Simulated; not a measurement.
# La2S3: field gradients as cell or settings change

More tests of how the quadrupolar parameters of La2S3 respond to changes of cell, atoms or settings. The cell is a structure deposited in the COD. Its positions were relaxed in an earlier run. Planned: a check of grid; a check of dr2_threshold with preconditioner; a check of grid with shift; z stretched by +4 %.

Program: an electronic-structure code. Level of theory: DFT, r2SCAN, plane-wave PAW, default files, scalar-relativistic, as far as a step names no other. These are calculated values, not measurements.

1 further run of the same task is left out (set aside as unsound or not needed).

### 1 The structure to begin with

It takes space group Pnma (No. 62, orthorhombic). The conventional cell has a = 7.660 Å, b = 4.220 Å, c = 15.950 Å, α = 90.00°, β = 90.00°, γ = 90.00°. La (site symmetry m) has 8 S at 2.90 to 3.19 Å as nearest neighbours. La (site symmetry m) has 7 S at 2.90 to 3.11 Å as nearest neighbours. S (site symmetry m) has 5 La at 2.90 to 3.19 Å as nearest neighbours. S (site symmetry m) is surrounded by 5 La at 2.90 to 3.10 Å. Around S (site symmetry m) lie 5 La at 2.94 to 3.05 Å.

As a file:

```cif
data_structure
_symmetry_space_group_name_H-M 'Pnma'
_symmetry_Int_Tables_number 62
_cell_length_a 7.6600
_cell_length_b 4.2200
_cell_length_c 15.9500
_cell_angle_alpha 90.000
_cell_angle_beta 90.000
_cell_angle_gamma 90.000
_cell_volume 515.59
loop_
_atom_site_label
_atom_site_type_symbol
_atom_site_symmetry_multiplicity
_atom_site_Wyckoff_symbol
_atom_site_fract_x
_atom_site_fract_y
_atom_site_fract_z
_atom_site_occupancy
La1 La 4 c 0.14769 0.25000 0.20490 1
La2 La 4 c 0.76394 0.25000 0.54410 1
S1 S 4 c 0.01382 0.25000 0.39077 1
S2 S 4 c 0.14635 0.25000 0.78015 1
S3 S 4 c 0.37080 0.25000 0.56682 1
```

The earlier run gave: gap on the mesh 1.39 eV, largest force 0.004 eV/Å, pressure -1.5 GPa.

Like atoms gathered into sites:

| site | atoms | first shell | V_zz (10²¹ V/m²) | η | C_Q (MHz) |
| --- | --- | --- | --- | --- | --- |
| La1 | 1, 2, 3, 4 | 8 S at 2.90–3.19 Å | -7.59 | 0.48 | -37.8 (¹³⁹La) |
| La5 | 5, 6, 7, 8 | 7 S at 2.90–3.11 Å | -4.95 | 0.43 | -24.7 (¹³⁹La) |
| S9 | 9, 10, 11, 12 | 5 La at 2.90–3.19 Å | -3.73 | 0.20 | 6.26 (³³S) |
| S13 | 13, 14, 15, 16 | 5 La at 2.90–3.10 Å | 3.38 | 0.76 | -5.67 (³³S) |
| S17 | 17, 18, 19, 20 | 5 La at 2.94–3.05 Å | -2.32 | 0.97 | 3.90 (³³S) |

C_Q = eQV_zz/h, which is 24.18 MHz for Q = 1 b and V_zz = 10²¹ V/m²; η = (V_xx − V_yy)/V_zz. Quadrupole moments are those of Pyykkö's year-2017 table.

### 2 Trying other settings (kpoints.mp_grid.grid = [1, 2, 1])

Contents of input.yaml:

```yaml
crystal:
  lattice:
    - [7.66, 0.0, 0.0]
    - [0.0, 4.22, 0.0]
    - [0.0, 0.0, 15.95]
  atoms:
    - { symbol: La, position: [0.1476867214, 0.25, 0.204904798] }
    - { symbol: La, position: [0.3523132786, 0.75, 0.704904798] }
    - { symbol: La, position: [0.6476867214, 0.25, 0.295095202] }
    - { symbol: La, position: [0.8523132786, 0.75, 0.795095202] }
    - { symbol: La, position: [0.7639390264, 0.25, 0.5441042768] }
    - { symbol: La, position: [0.7360609736, 0.75, 0.0441042768] }
    - { symbol: La, position: [0.2639390264, 0.25, 0.9558957232] }
    - { symbol: La, position: [0.2360609736, 0.75, 0.4558957232] }
    - { symbol: S, position: [0.013816294, 0.25, 0.3907715069] }
    - { symbol: S, position: [0.486183706, 0.75, 0.8907715069] }
    - { symbol: S, position: [0.513816294, 0.25, 0.1092284931] }
    - { symbol: S, position: [0.986183706, 0.75, 0.6092284931] }
    - { symbol: S, position: [0.1463492569, 0.25, 0.7801531201] }
    - { symbol: S, position: [0.3536507431, 0.75, 0.2801531201] }
    - { symbol: S, position: [0.6463492569, 0.25, 0.7198468799] }
    - { symbol: S, position: [0.8536507431, 0.75, 0.2198468799] }
    - { symbol: S, position: [0.3708047823, 0.25, 0.5668171992] }
    - { symbol: S, position: [0.1291952176, 0.75, 0.0668171992] }
    - { symbol: S, position: [0.8708047824, 0.25, 0.9331828008] }
    - { symbol: S, position: [0.6291952176, 0.75, 0.4331828008] }
kpoints:
  mp_grid: { grid: [1, 2, 1] }
scf:
  occupations: { method: fermi_dirac, width: 0.02 }
hamiltonian:
  xc: r2scan
  pseudopotentials: { kind: paw }
output:
  forces: true
  stress: true
  populations: true
  efg:
    quadrupole_moments_barn: { La: 0.206, S: -0.0694 }
    contact_densities: true
```

On the command line:

```sh
dft run input.yaml --threads 4 --pin off --max-ram 8192MiB --backend cpu --events-out ev --progress --plain --runs-dir out
```

Log:

```text
Warning: RAYON_NUM_THREADS=4 ignored (pool sized by the plan → 4); use --threads N
La: projections on atomic orbitals take those of the free atom [Kr 4d10] 4f0 5s2 5p6 5d1 6s2, of charge +0.00 (hamiltonian.pseudopotentials.projection_atoms); the dataset's partial waves leave at most 1.9e-5 of an orbital's norm unspanned inside its sphere
La: output.efg is read without spin–orbit coupling, which moves field gradients at and beside such atoms by some per cent and up to a factor of two; PAW files take it under magnetization.noncollinear and magnetization.spin_orbit
Engine: dft, x86_64-unknown-linux-gnu
Pseudopotentials: kind: paw
Pseudopotential: La, paw, valence charge 11, recommended cutoff 500 eV (meta_gga), La.paw
Pseudopotential: S, paw, valence charge 6, recommended cutoff 500 eV (meta_gga), S.paw
Functional definition: r2SCAN
  parameter k0 = 0.174
  parameter k1 = 0.065
  parameter a1 = 4.9479
  exchange = r2scan_x(k0 = k0, k1 = k1, a1 = a1)
  correlation = r2scan_c
Crystal: 20 atoms, lattice volume = 515.587 Å³
Basis set: ecut = 500 eV, 13059 PW (Γ), exchange–correlation on 240×128×480 points (64 copies of the dense FFT grid, shifted against one another)
Bands: 100, of which v1, the nominal top of the filled ones, is band 80 counted from 1 (79 counted from 0)
Symmetry: 8 space group operations
Space group: Pnma (ITA 62), of the structure as read, at distance tolerance 8.0e-5 Å
k-points: 2
Non-local potential: La, projectors of the file, l = 0: 3, l = 1: 2, l = 2: 2, l = 3: 3
Non-local potential: S, projectors of the file, l = 0: 2, l = 1: 2, l = 2: 2
PAW form: soft (Blöchl's): semilocal exchange-correlation on the pseudo side does not see the compensation charge
PAW frozen core: La, regenerated for the run's functional (the file was generated under x = pbe(κ = 0.804, μ = 0.2195149727645171), c = pbe(β = 0.06672455060314922))
PAW frozen core: S, regenerated for the run's functional (the file was generated under x = pbe(κ = 0.804, μ = 0.2195149727645171), c = pbe(β = 0.06672455060314922))
PAW one-centre angular grid: La, 974 points (default); XC on 160 Gauss nodes
PAW one-centre angular grid: S, 302 points (default); XC on 160 Gauss nodes
Initial density: superposition of atomic densities (neutral atoms: chi_scale 0, normalization atom), corrected by the library's trained network
Initial wavefunctions: pseudopotential atomic-orbital guess
Functional: x = r2scan, c = r2scan; τ floored in thin density (d = 2e-4 eV/Å³)
SCF iter   1: F=—  HF=-61037.010110 eV  |F-HF|=—  |Δ(HF+E_count)|=         —  Δρ=8.58e-3  dr2=6.06e-1  dr2_τ=9.54e-2  ethr=1.77e-3  ⟨swp⟩=8.5  Hψ=992  notcnv=0  defer=8
preconditioner: auto → Resta (q_TF=auto, 2.245 Å⁻¹)  ε∞=3.9  [insulator: Δε(μ)=1.512 eV  Ē_g=11.516 eV  σ=0.020 eV  W_gap=1.00  n_scr=96 (ndim 8)  ℏωp=19.6 eV  f_vac=0.001  D(μ)=0.00/eV (n_scr^D=0)  ε∞_Penn≈3.9]
SCF iter   2: F=—  HF=-61037.274796 eV  |F-HF|=—  |Δ(HF+E_count)|=   2.65e-1  Δρ=3.93e-3  dr2=9.19e-2  dr2_τ=5.26e-3  ethr=3.79e-4  ⟨swp⟩=5.5  Hψ=404  notcnv=0  defer=32
SCF iter   3: F=—  HF=-61037.268048 eV  |F-HF|=—  |Δ(HF+E_count)|=   6.75e-3  Δρ=1.16e-3  dr2=4.88e-3  dr2_τ=1.89e-4  ethr=5.74e-5  ⟨swp⟩=5.5  Hψ=357  notcnv=0  defer=32
SCF iter   4: F=—  HF=-61037.269982 eV  |F-HF|=—  |Δ(HF+E_count)|=   1.93e-3  Δρ=2.85e-4  dr2=7.61e-4  dr2_τ=1.69e-5  ethr=3.05e-6  ⟨swp⟩=3.0  Hψ=340  notcnv=0  defer=32
SCF iter   5: F=—  HF=-61037.269921 eV  |F-HF|=—  |Δ(HF+E_count)|=   6.13e-5  Δρ=6.61e-5  dr2=3.20e-5  dr2_τ=8.91e-7  ethr=4.76e-7  ⟨swp⟩=2.0  Hψ=248  notcnv=0  defer=32
SCF iter   6: F=—  HF=-61037.270168 eV  |F-HF|=—  |Δ(HF+E_count)|=   2.47e-4  Δρ=1.42e-5  dr2=1.57e-6  dr2_τ=5.97e-8  ethr=2.00e-8  ⟨swp⟩=2.0  Hψ=344  notcnv=0  defer=32
SCF iter   7: F=—  HF=-61037.270168 eV  |F-HF|=—  |Δ(HF+E_count)|=   1.54e-7  Δρ=4.87e-6  dr2=3.57e-7  dr2_τ=1.21e-8  ethr=9.81e-10  ⟨swp⟩=2.0  Hψ=327  notcnv=0  defer=32
SCF iter   8: F=-61037.270168 eV  HF=-61037.270168 eV  |F-HF|=1.50e-9  |Δ(HF+E_count)|=   2.87e-8  Δρ=1.63e-6  dr2=1.82e-8  dr2_τ=6.22e-10  ethr=6.25e-11  ⟨swp⟩=21.5  Hψ=1357  notcnv=0
SCF 1 converged in 8 iterations: F = -61037.270168 eV  dr2 = 1.82e-8
SCF converged after 8 iterations
Free energy (F): -61037.270168 eV
Harris-Foulkes:  -61037.270168 eV  (|F-HF|=1.50e-9)
Internal energy: -61037.270168 eV  (E = F + TS)
E sigma→0 (E₀):  -61037.270168 eV
Fermi energy:    8.669719 eV
--- Per-component energies (eV) ---
  E_band       = -417.051373
  E_kinetic    = 2808.149612
  E_local      = -3893.143757  (includes V_loc(G=0)·N_el)
  E_nonlocal   = 1095.125746
  E_hartree    = 1225.235817
  E_xc         = -2165.723551
  E_vxc        = -2423.496198  (∫ρ·V_xc dr)
  E_paw        = -50820.043905  (= ΣΔE_a)
  E_vpaw       = -570.788485  (= ΣTr[D̂ρ^β])
  E_aug_tail   = 0.000012  (compensation charges beyond the density's cutoff)
  E_vtau       = 116.628342  (kinetic-family band-sum trace: ∫τ·v_τ [+ j·A + Jᵃ·Aᵃ] dr)
  E_ewald      = -9286.101041
  E_core_change = -0.769102  (= ΣΔE_core)
  E_smearing   = -0.000000  (= −TS)
  E_closure    = -0.000000  (closes the sum)
  Σ components = -61037.270168   (vs F -61037.270168, Δ=0.00e0)
--- Forces (eV/Å), atoms counted from 1 ---
  atom   1  La     0.23328888     0.00000000    -0.04058408
  atom   2  La    -0.23328888    -0.00000000    -0.04058408
  atom   3  La     0.23328888     0.00000000     0.04058408
  atom   4  La    -0.23328888     0.00000000     0.04058408
  atom   5  La    -0.22590102     0.00000000     0.12060297
  atom   6  La     0.22590102     0.00000000     0.12060297
  atom   7  La    -0.22590102     0.00000000    -0.12060297
  atom   8  La     0.22590102     0.00000000    -0.12060297
  atom   9  S     -0.04832183     0.00000000     0.07835061
  atom  10  S      0.04832183     0.00000000     0.07835061
  atom  11  S     -0.04832183     0.00000000    -0.07835061
  atom  12  S      0.04832183     0.00000000    -0.07835061
  atom  13  S      0.23686125     0.00000000     0.09977604
  atom  14  S     -0.23686125     0.00000000     0.09977604
  atom  15  S      0.23686125     0.00000000    -0.09977604
  atom  16  S     -0.23686125     0.00000000    -0.09977604
  atom  17  S      0.02389844    -0.00000000     0.09787394
  atom  18  S     -0.02389844    -0.00000000     0.09787394
  atom  19  S      0.02389844     0.00000000    -0.09787394
  atom  20  S     -0.02389844     0.00000000    -0.09787394
  max |Σ_I F_I| component: 1.01e-16 eV/Å
--- Stress (GPa, compression-positive) ---
       -0.602874       0.000000       0.000000
        0.000000      -2.638368       0.000000
        0.000000       0.000000      -1.337504
  P = ⅓ Tr σ = -1.5262 GPa (-15.262 kbar)
--- PAW observables at the nuclei: V_zz in 10²¹ V/m², potentials from the cell's mean, atoms counted from 1 ---
  atom   1  La V_zz =    -9.389389   η = 0.3087   by run symmetry: allowed   C_q = -46.7691 MHz
            electrostatic potential = -9872.180518 V   contact ρ = 2245790.572615 e/Å³
  atom   2  La V_zz =    -9.389389   η = 0.3087   by run symmetry: allowed   C_q = -46.7691 MHz
            electrostatic potential = -9872.180518 V   contact ρ = 2245790.572615 e/Å³
  atom   3  La V_zz =    -9.389389   η = 0.3087   by run symmetry: allowed   C_q = -46.7691 MHz
            electrostatic potential = -9872.180518 V   contact ρ = 2245790.572615 e/Å³
  atom   4  La V_zz =    -9.389389   η = 0.3087   by run symmetry: allowed   C_q = -46.7691 MHz
            electrostatic potential = -9872.180518 V   contact ρ = 2245790.572615 e/Å³
  atom   5  La V_zz =    +4.086002   η = 0.7021   by run symmetry: allowed   C_q = +20.3526 MHz
            electrostatic potential = -9872.729406 V   contact ρ = 2245797.984247 e/Å³
  atom   6  La V_zz =    +4.086002   η = 0.7021   by run symmetry: allowed   C_q = +20.3526 MHz
            electrostatic potential = -9872.729406 V   contact ρ = 2245797.984247 e/Å³
  atom   7  La V_zz =    +4.086002   η = 0.7021   by run symmetry: allowed   C_q = +20.3526 MHz
            electrostatic potential = -9872.729406 V   contact ρ = 2245797.984247 e/Å³
  atom   8  La V_zz =    +4.086002   η = 0.7021   by run symmetry: allowed   C_q = +20.3526 MHz
            electrostatic potential = -9872.729406 V   contact ρ = 2245797.984247 e/Å³
  atom   9  S  V_zz =    -3.398810   η = 0.3464   by run symmetry: allowed   C_q = +5.7035 MHz
            electrostatic potential = -1636.488648 V   contact ρ = 19736.217108 e/Å³
  atom  10  S  V_zz =    -3.398810   η = 0.3464   by run symmetry: allowed   C_q = +5.7035 MHz
            electrostatic potential = -1636.488648 V   contact ρ = 19736.217108 e/Å³
  atom  11  S  V_zz =    -3.398810   η = 0.3464   by run symmetry: allowed   C_q = +5.7035 MHz
            electrostatic potential = -1636.488648 V   contact ρ = 19736.217108 e/Å³
  atom  12  S  V_zz =    -3.398810   η = 0.3464   by run symmetry: allowed   C_q = +5.7035 MHz
            electrostatic potential = -1636.488648 V   contact ρ = 19736.217108 e/Å³
  atom  13  S  V_zz =    +3.097194   η = 0.5941   by run symmetry: allowed   C_q = -5.1974 MHz
            electrostatic potential = -1636.401315 V   contact ρ = 19735.725918 e/Å³
  atom  14  S  V_zz =    +3.097194   η = 0.5941   by run symmetry: allowed   C_q = -5.1974 MHz
            electrostatic potential = -1636.401315 V   contact ρ = 19735.725918 e/Å³
  atom  15  S  V_zz =    +3.097194   η = 0.5941   by run symmetry: allowed   C_q = -5.1974 MHz
            electrostatic potential = -1636.401315 V   contact ρ = 19735.725918 e/Å³
  atom  16  S  V_zz =    +3.097194   η = 0.5941   by run symmetry: allowed   C_q = -5.1974 MHz
            electrostatic potential = -1636.401315 V   contact ρ = 19735.725918 e/Å³
  atom  17  S  V_zz =    -2.366055   η = 0.8216   by run symmetry: allowed   C_q = +3.9704 MHz
            electrostatic potential = -1636.496879 V   contact ρ = 19736.188713 e/Å³
  atom  18  S  V_zz =    -2.366055   η = 0.8216   by run symmetry: allowed   C_q = +3.9704 MHz
            electrostatic potential = -1636.496879 V   contact ρ = 19736.188713 e/Å³
  atom  19  S  V_zz =    -2.366055   η = 0.8216   by run symmetry: allowed   C_q = +3.9704 MHz
            electrostatic potential = -1636.496879 V   contact ρ = 19736.188713 e/Å³
  atom  20  S  V_zz =    -2.366055   η = 0.8216   by run symmetry: allowed   C_q = +3.9704 MHz
            electrostatic potential = -1636.496879 V   contact ρ = 19736.188713 e/Å³
--- Band table (eV) ---
  k-point 0: bands = ["-24.9349", "-24.9344", "-24.9069", "-24.9069", "-24.4832", "-24.4827", "-24.4670", "-24.4668", "-8.7134", "-8.7110", "-8.4908", "-8.4455", "-8.3607", "-8.3284", "-8.1366", "-8.1216", "-8.1197", "-8.0778", "-8.0730", "-8.0493", "-8.0272", "-8.0041", "-8.0039", "-7.8875", "-7.8416", "-7.8244", "-7.7292", "-7.7207", "-7.7183", "-7.7162", "-7.6713", "-7.6704", "-4.2967", "-3.8774", "-3.6994", "-3.3748", "-3.3272", "-3.2634", "-3.1929", "-3.1139", "-3.0689", "-2.9441", "-2.8627", "-2.7859", "4.3504", "4.4532", "4.7806", "5.0344", "5.0994", "5.3651", "5.3812", "5.3899", "5.5866", "5.6191", "5.6731", "5.7549", "5.8732", "5.9766", "6.0711", "6.0839", "6.0980", "6.2218", "6.2443", "6.2747", "6.3166", "6.5139", "6.6049", "6.7218", "6.7300", "6.7630", "6.8066", "6.9764", "7.0976", "7.1939", "7.2401", "7.4406", "7.4418", "7.4681", "7.9242", "7.9750", "9.3629", "9.9994", "10.3075", "10.6991", "10.8552", "10.8977", "10.9776", "11.0222", "11.1305", "11.1680", "11.2243", "11.2399", "11.2420", "11.2776", "11.2786", "11.2811", "11.3363", "11.3592", "11.3848", "11.3906"]
  k-point 1: bands = ["-24.9139", "-24.9139", "-24.8884", "-24.8884", "-24.4546", "-24.4546", "-24.4546", "-24.4546", "-8.7053", "-8.7053", "-8.4431", "-8.4431", "-8.4335", "-8.4335", "-8.3163", "-8.3163", "-8.2523", "-8.2523", "-8.2017", "-8.2017", "-8.1036", "-8.1036", "-8.0620", "-8.0620", "-7.8561", "-7.8561", "-7.8120", "-7.8120", "-7.7836", "-7.7836", "-7.7821", "-7.7821", "-3.7923", "-3.7923", "-3.4551", "-3.4551", "-3.3372", "-3.3372", "-3.1259", "-3.1259", "-3.0380", "-3.0380", "-2.9201", "-2.9201", "4.6234", "4.6234", "4.9266", "4.9266", "4.9381", "4.9381", "5.2580", "5.2580", "5.4965", "5.4965", "5.7313", "5.7313", "5.8121", "5.8121", "6.0872", "6.0872", "6.2101", "6.2101", "6.2682", "6.2682", "6.4359", "6.4359", "6.5732", "6.5732", "6.7537", "6.7537", "6.7834", "6.7834", "7.0842", "7.0842", "7.1354", "7.1354", "7.2612", "7.2612", "7.3708", "7.3708", "10.7058", "10.7058", "10.8409", "10.8409", "11.0652", "11.0652", "11.1343", "11.1343", "11.1449", "11.1449", "11.2529", "11.2529", "11.2635", "11.2635", "11.3445", "11.3445", "11.3766", "11.3766", "11.3942", "11.3942"]
--- Löwdin populations: 20 sites ---
  site symbol       q [e]
     0     La     10.2669
     1     La     10.2669
     2     La     10.2669
     3     La     10.2669
     4     La     10.3403
     5     La     10.3403
     6     La     10.3403
     7     La     10.3403
     8      S      6.4341
     9      S      6.4341
    10      S      6.4341
    11      S      6.4341
    12      S      6.4127
    13      S      6.4127
    14      S      6.4127
    15      S      6.4127
    16      S      6.4470
    17      S      6.4470
    18      S      6.4470
    19      S      6.4470
  spilling = 0.002476 (of n_electrons = 160.000000)
```

Wall time 17 s (4 threads of an x86-64 CPU, shared host); peak memory 1.9 GiB.

The run ends with gap on the mesh 1.39 eV, largest force 0.257 eV/Å, pressure -1.5 GPa.

Against step 1 (V_zz in 10²¹ V/m²):

```tsv
site	atoms	V_zz, r2SCAN relaxed	V_zz, new settings	η, r2SCAN relaxed	η, new settings
La1	1, 2, 3, …	-7.59	-9.39	0.48	0.31
La5	5, 6, 7, …	-4.95	4.09	0.43	0.70
S9	9, 10, 11, …	-3.73	-3.40	0.20	0.35
S13	13, 14, 15, …	3.38	3.10	0.76	0.59
S17	17, 18, 19, …	-2.32	-2.37	0.97	0.82
```

The sizes of the gradients above 0.15 moved by 9 % in the median, 24 % at the site that moves most (small gradients counted from 0.15; La1, -7.59 to -9.39), with a change of sign at La5. The free energy moved by +10.8 meV/atom. These settings are under the usual standard, and the error shows.

[end of part 1 of 4]
